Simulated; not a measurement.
**C₅H₁₂N₂S: one molecule under many settings**

How do the results and run time of C₅H₁₂N₂S respond when the settings are drawn wide?

Method: the settings change from run to run; program: unnamed code, Gaussian basis.

## Step 1: The geometry

The geometry comes from an earlier relaxation with PBE0-D4 in a triple-zeta def2 set; it is a stationary point, not always the lowest conformer.

SMILES `CN(C)C(=S)N(C)C`, 20 atoms, charge 0, spin multiplicity 1.

Atoms are counted from 1 here; the program's logs count them from 0.

Bond lengths: C1–N2 1.443 Å, C1–H9 1.093 Å, C1–H10 1.088 Å, C1–H11 1.096 Å, N2–C3 1.448 Å, N2–C4 1.366 Å, C3–H12 1.087 Å, C3–H13 1.095 Å, C3–H14 1.096 Å, C4–S5 1.664 Å, C4–N6 1.365 Å, N6–C7 1.443 Å, N6–C8 1.448 Å, C7–H15 1.093 Å, C7–H16 1.088 Å, C7–H17 1.096 Å, C8–H18 1.095 Å, C8–H19 1.087 Å and more. Angles: N2–C1–H9 108.3°, N2–C1–H10 110.0°, N2–C1–H11 111.8°, H9–C1–H10 109.7°, H9–C1–H11 109.1°, H10–C1–H11 107.9°, C1–N2–C3 114.0°, C1–N2–C4 119.6°, C3–N2–C4 121.2°, N2–C3–H12 110.4°, N2–C3–H13 111.9°, N2–C3–H14 109.4°, H12–C3–H13 108.9°, H12–C3–H14 108.1°, H13–C3–H14 108.0°, N2–C4–S5 122.5°, N2–C4–N6 115.0°, S5–C4–N6 122.5° and more.

## Step 2: LC-wPBE/x2c-TZVPPall

This run has a point charge of 2.00 e beside it.

File in.yaml:

```yaml
crystal:
  periodic: [false, false, false]
  atoms:
    - {symbol: C, position_ang: [1.518833, 0.083112, -2.041240]}
    - {symbol: N, position_ang: [0.750431, -0.210838, -0.855852]}
    - {symbol: C, position_ang: [0.829336, -1.592895, -0.429551]}
    - {symbol: C, position_ang: [-0.327099, 0.566885, -0.541728]}
    - {symbol: S, position_ang: [-0.968006, 1.676610, -1.603108]}
    - {symbol: N, position_ang: [-0.839644, 0.366274, 0.707861]}
    - {symbol: C, position_ang: [-2.113738, 0.947009, 1.056266]}
    - {symbol: C, position_ang: [0.024257, 0.114738, 1.842926]}
    - {symbol: H, position_ang: [2.500560, -0.386253, -1.939971]}
    - {symbol: H, position_ang: [1.636165, 1.158818, -2.151599]}
    - {symbol: H, position_ang: [1.032047, -0.297171, -2.947151]}
    - {symbol: H, position_ang: [-0.013685, -1.841659, 0.210467]}
    - {symbol: H, position_ang: [1.758826, -1.801607, 0.110149]}
    - {symbol: H, position_ang: [0.793199, -2.246775, -1.308139]}
    - {symbol: H, position_ang: [-2.513712, 0.407198, 1.918231]}
    - {symbol: H, position_ang: [-2.802609, 0.862879, 0.218728]}
    - {symbol: H, position_ang: [-2.021374, 2.009513, 1.310850]}
    - {symbol: H, position_ang: [-0.256590, -0.799699, 2.375591]}
    - {symbol: H, position_ang: [1.059543, 0.031743, 1.521179]}
    - {symbol: H, position_ang: [-0.046751, 0.952158, 2.546082]}
basis:
  gaussian: {orbitals: x2c-TZVPPall, point_charges: [{charge: 2.00, position_ang: [6.868, -0.887, -0.647]}]}
hamiltonian: {xc: {name: LC-wPBE}}
output: {forces: true}
```

Started as:

```bash
$ dft run in.yaml --threads 2 --pin off --events-out ev --progress --plain --max-ram 22528MiB --backend cuda --devices 0, --max-vram 18GiB
```

The log of the run (excerpt; [...] marks lines left out):

```text
Functional definition: LC-wPBE
  name "LC-wPBE"
  cite "Vydrov & Scuseria, J. Chem. Phys. 125, 234109 (2006) doi:10.1063/1.2409292"
  cite "Heyd & Scuseria, J. Chem. Phys. 120, 7274 (2004) doi:10.1063/1.1668634"
  cite "Ernzerhof & Perdew, J. Chem. Phys. 109, 3313 (1998) doi:10.1063/1.476928"
  cite "Perdew, Burke & Ernzerhof, Phys. Rev. Lett. 77, 3865 (1996) doi:10.1103/PhysRevLett.77.3865"
  parent pbe
[...]
2210 factors; their error is unknown
683 factors; integrals over basis functions are off by at most 1.9e-5 eV
[...]
mean field -19224.46143453 eV, -706.4859269109 hartree, gradient 3.0e-5 eV, S^2 0.000000; 0 other end points of the search recorded, 0 dependent functions left out
[...]
reference -19224.46143453 eV, -706.4859269112 hartree; 36, 36 occupied and 391, 391 virtual orbitals, 2210 factors
Total energy: -19224.46143453 eV, -706.4859269112 hartree
Relativity: scalar
Atom 0 at     1.518833     0.083112    -2.041240 Å, force    -0.431622     0.107190     0.005453 eV/Å
Atom 1 at     0.750431    -0.210838    -0.855852 Å, force     0.615934    -0.284583     0.020141 eV/Å
Atom 2 at     0.829336    -1.592895    -0.429551 Å, force    -0.154203     0.045610    -0.252129 eV/Å
Atom 3 at    -0.327099     0.566885    -0.541728 Å, force    -0.750670     0.619691     0.106284 eV/Å
Atom 4 at    -0.968006     1.676610    -1.603108 Å, force     0.363688    -0.437758     0.293025 eV/Å
Atom 5 at    -0.839644     0.366274     0.707861 Å, force     0.351811     0.005893    -0.364223 eV/Å
Atom 6 at    -2.113738     0.947009     1.056266 Å, force    -0.222689     0.135618     0.100773 eV/Å
Atom 7 at     0.024257     0.114738     1.842926 Å, force    -0.039758    -0.035272     0.111889 eV/Å
Atom 8 at     2.500560    -0.386253    -1.939971 Å, force     0.150110    -0.129032     0.009643 eV/Å
Atom 9 at     1.636165     1.158818    -2.151599 Å, force    -0.047819    -0.007272    -0.024245 eV/Å
Atom 10 at     1.032047    -0.297171    -2.947151 Å, force     0.124319     0.035565     0.048929 eV/Å
Atom 11 at    -0.013685    -1.841659     0.210467 Å, force     0.091002    -0.012662    -0.032867 eV/Å
Atom 12 at     1.758826    -1.801607     0.110149 Å, force     0.012495    -0.008672     0.094884 eV/Å
Atom 13 at     0.793199    -2.246775    -1.308139 Å, force    -0.041471     0.006500     0.086833 eV/Å
Atom 14 at    -2.513712     0.407198     1.918231 Å, force     0.014525     0.051796    -0.102754 eV/Å
Atom 15 at    -2.802609     0.862879     0.218728 Å, force     0.028868    -0.020479     0.077255 eV/Å
Atom 16 at    -2.021374     2.009513     1.310850 Å, force     0.016481    -0.118632    -0.038791 eV/Å
Atom 17 at    -0.256590    -0.799699     2.375591 Å, force     0.011391     0.083997    -0.041236 eV/Å
Atom 18 at     1.059543     0.031743     1.521179 Å, force    -0.030898     0.011754     0.011033 eV/Å
Atom 19 at    -0.046751     0.952158     2.546082 Å, force    -0.007179    -0.086472    -0.073299 eV/Å
Dipole moment:    -0.195594    -0.481207     0.667825 e Å
```

Wall time 8.5 s (1 × H100 (card shared with other runs) with 2 threads of AMD EPYC 7R13, shared host); peak host memory 1 GiB.

Largest force 0.979 eV/Å, dipole 4.06 D.

## Step 3: CCSD(T)/def2-TZVPD

Set apart from the defaults: correlated electrons set to outside_noble_gas.

in.yaml, as its differences from that of step 2:

```diff
@@ -24,4 +24,4 @@
 basis:
-  gaussian: {orbitals: x2c-TZVPPall, point_charges: [{charge: 2.00, position_ang: [6.868, -0.887, -0.647]}]}
-hamiltonian: {xc: {name: LC-wPBE}}
-output: {forces: true}
+  gaussian: {orbitals: def2-TZVPD}
+hamiltonian: {xc: {name: HF}}
+correlation: {method: ccsd_t, electrons: outside_noble_gas}
```

Launched as before.

The log of the run (excerpt; [...] marks lines left out):

```text
Functional definition: HF
  name "HF"
  cite "Fock, Z. Phys. 61, 126 (1930) doi:10.1007/BF01340294"
  parent pbe
[...]
2848 factors; integrals over basis functions are off by at most 7.9e-4 eV
[...]
mean field -19125.64411498 eV, -702.8544573985 hartree, gradient 3.8e-6 eV, S^2 0.000000; 0 other end points of the search recorded, 0 dependent functions left out
12 core orbitals not correlated: weight in the atoms' cores, before any rotation towards them, 1.000 or more for the frozen orbitals, at most 0.000 for the correlated occupied ones
reference -19125.64411498 eV, -702.8544573985 hartree; 24, 24 occupied and 377, 377 virtual orbitals, 2848 factors
second order -39.00996823 eV of doubles, -0.00000000 eV of singles
cycle   1  -39.57895347 eV  change   -5.7e-1 eV  update   1.5e-1
[...]
cycle  11  -40.84260845 eV  change    2.2e-5 eV  update   2.6e-5
perturbative correction -1.88030894 eV, -0.0691000790 hartree
Total energy: -19168.36703237 eV, -704.4244956538 hartree
```

Run time: 34 s. Hardware: 1 × H100 (card shared with other runs) with 2 threads of AMD EPYC 7R13, shared host; peak host memory 2.4 GiB.

T1 0.014.

## Step 4: B2GP-PLYP/pcseg-2

Options: atoms shaken by 0.08 Å, density fitting with def2-universal-jkfit, the search for lower states set to full.

File in.yaml:

```yaml
crystal:
  periodic: [false, false, false]
  atoms:
    - {symbol: C, position_ang: [1.635623, 0.168360, -2.059959]}
    - {symbol: N, position_ang: [0.663671, -0.232365, -0.778389]}
    - {symbol: C, position_ang: [0.787358, -1.579246, -0.510730]}
    - {symbol: C, position_ang: [-0.316224, 0.754405, -0.629676]}
    - {symbol: S, position_ang: [-1.088404, 1.662273, -1.634695]}
    - {symbol: N, position_ang: [-0.790969, 0.235566, 0.740996]}
    - {symbol: C, position_ang: [-1.956133, 1.082624, 1.202931]}
    - {symbol: C, position_ang: [-0.010334, 0.087844, 1.740710]}
    - {symbol: H, position_ang: [2.539848, -0.376160, -1.816780]}
    - {symbol: H, position_ang: [1.516719, 1.161031, -2.182895]}
    - {symbol: H, position_ang: [1.017014, -0.232029, -2.885131]}
    - {symbol: H, position_ang: [-0.043373, -1.930004, 0.184206]}
    - {symbol: H, position_ang: [1.731270, -1.868628, 0.124724]}
    - {symbol: H, position_ang: [0.889255, -2.260938, -1.263717]}
    - {symbol: H, position_ang: [-2.607320, 0.601286, 1.825495]}
    - {symbol: H, position_ang: [-2.845836, 0.892037, 0.135886]}
    - {symbol: H, position_ang: [-2.133284, 2.078306, 1.255974]}
    - {symbol: H, position_ang: [-0.208276, -0.643381, 2.342243]}
    - {symbol: H, position_ang: [1.214456, 0.141654, 1.494420]}
    - {symbol: H, position_ang: [-0.116818, 0.958931, 2.656444]}
basis:
  gaussian: {orbitals: pcseg-2, fitting: {mean_field: def2-universal-jkfit}}
hamiltonian: {xc: {name: B2GP-PLYP}}
scf: {lower_state_search: full}
output: {forces: true}
```

Same command.

The log of the run (excerpt; [...] marks lines left out):

```text
Functional definition: B2GP-PLYP
  name "B2GP-PLYP"
  cite "Karton, Tarnopolsky, Lamère, Schatz & Martin, J. Phys. Chem. A 112, 12868 (2008) doi:10.1021/jp801805p"
  cite "Becke, Phys. Rev. A 38, 3098 (1988) doi:10.1103/PhysRevA.38.3098"
  cite "Lee, Yang & Parr, Phys. Rev. B 37, 785 (1988) doi:10.1103/PhysRevB.37.785"
[...]
873 factors; integrals over basis functions are off by at most 1.2e0 eV
[...]
mean field -19162.22773908 eV, -704.1988807866 hartree, gradient 5.8e-6 eV, S^2 0.000000; 0 other end points of the search recorded, 0 dependent functions left out
12 core orbitals not correlated: weight in the atoms' cores, before any rotation towards them, 1.000 or more for the frozen orbitals, at most 0.000 for the correlated occupied ones
reference -19162.22790939 eV, -704.1988870455 hartree; 24, 24 occupied and 376, 376 virtual orbitals, 873 factors
[...]
Atom 10 at     1.017014    -0.232029    -2.885131 Å, force     1.054177    -0.324376     0.092312 eV/Å
Atom 11 at    -0.043373    -1.930004     0.184206 Å, force     0.889981     0.424942    -1.174336 eV/Å
Atom 12 at     1.731270    -1.868628     0.124724 Å, force    -1.319912     1.015406    -0.832762 eV/Å
Atom 13 at     0.889255    -2.260938    -1.263717 Å, force    -0.297593    -1.112593    -2.843866 eV/Å
Atom 14 at    -2.607320     0.601286     1.825495 Å, force    -0.725918    -1.537130     2.414760 eV/Å
Atom 15 at    -2.845836     0.892037     0.135886 Å, force     2.478430     0.666858     2.880368 eV/Å
Atom 16 at    -2.133284     2.078306     1.255974 Å, force     1.463310     3.314088     0.271972 eV/Å
Atom 17 at    -0.208276    -0.643381     2.342243 Å, force    -0.813546    -5.185265     2.987344 eV/Å
Atom 18 at     1.214456     0.141654     1.494420 Å, force    -3.382426    -0.481417     0.592774 eV/Å
Atom 19 at    -0.116818     0.958931     2.656444 Å, force     0.480614    -1.359518    -2.443857 eV/Å
Dipole moment:     0.327199    -0.392304     0.128025 e Å
```

Run time: 10 s. Hardware: 1 × H100 (card shared with other runs) with 2 threads of AMD EPYC 7R13, shared host; peak host memory 1.6 GiB.

Largest force 12.418 eV/Å, dipole 2.53 D.

## Step 5: r2SCANh/def2-mTZVPP

File in.yaml:

```yaml
crystal:
  periodic: [false, false, false]
  atoms:
    - {symbol: C, position_ang: [1.518833, 0.083112, -2.041240]}
    - {symbol: N, position_ang: [0.750431, -0.210838, -0.855852]}
    - {symbol: C, position_ang: [0.829336, -1.592895, -0.429551]}
    - {symbol: C, position_ang: [-0.327099, 0.566885, -0.541728]}
    - {symbol: S, position_ang: [-0.968006, 1.676610, -1.603108]}
    - {symbol: N, position_ang: [-0.839644, 0.366274, 0.707861]}
    - {symbol: C, position_ang: [-2.113738, 0.947009, 1.056266]}
    - {symbol: C, position_ang: [0.024257, 0.114738, 1.842926]}
    - {symbol: H, position_ang: [2.500560, -0.386253, -1.939971]}
    - {symbol: H, position_ang: [1.636165, 1.158818, -2.151599]}
    - {symbol: H, position_ang: [1.032047, -0.297171, -2.947151]}
    - {symbol: H, position_ang: [-0.013685, -1.841659, 0.210467]}
    - {symbol: H, position_ang: [1.758826, -1.801607, 0.110149]}
    - {symbol: H, position_ang: [0.793199, -2.246775, -1.308139]}
    - {symbol: H, position_ang: [-2.513712, 0.407198, 1.918231]}
    - {symbol: H, position_ang: [-2.802609, 0.862879, 0.218728]}
    - {symbol: H, position_ang: [-2.021374, 2.009513, 1.310850]}
    - {symbol: H, position_ang: [-0.256590, -0.799699, 2.375591]}
    - {symbol: H, position_ang: [1.059543, 0.031743, 1.521179]}
    - {symbol: H, position_ang: [-0.046751, 0.952158, 2.546082]}
basis:
  gaussian: {orbitals: def2-mTZVPP}
hamiltonian: {xc: {name: r2SCANh}}
```

Started as:

```bash
$ dft run in.yaml --threads 2 --pin off --events-out ev --progress --plain --max-ram 22528MiB --backend cpu
```

The log of the run (excerpt; [...] marks lines left out):

```text
Functional definition: r2SCANh
  name "r2SCANh"
  cite "Bursch, Neugebauer, Ehlert & Grimme, J. Chem. Phys. 156, 134105 (2022) doi:10.1063/5.0086040"
  cite "Furness, Kaplan, Ning, Perdew & Sun, J. Phys. Chem. Lett. 11, 8208 (2020) doi:10.1021/acs.jpclett.0c02405"
  cite "Furness, Kaplan, Ning, Perdew & Sun, J. Phys. Chem. Lett. 11, 9248 (2020) doi:10.1021/acs.jpclett.0c03077"
  parent r2scan
[...]
2172 factors; their error is unknown
[...]
mean field -19192.64070954 eV, -705.3165368366 hartree, gradient 2.6e-5 eV, S^2 0.000000; 0 other end points of the search recorded, 0 dependent functions left out
reference -19192.64072034 eV, -705.3165372334 hartree; 36, 36 occupied and 194, 194 virtual orbitals, 2172 factors
Total energy: -19192.64072034 eV, -705.3165372334 hartree
```

It took 17 s on 2 threads of AMD EPYC 7R13, shared host; peak memory 0.7 GiB.

[end of part 1 of 2]
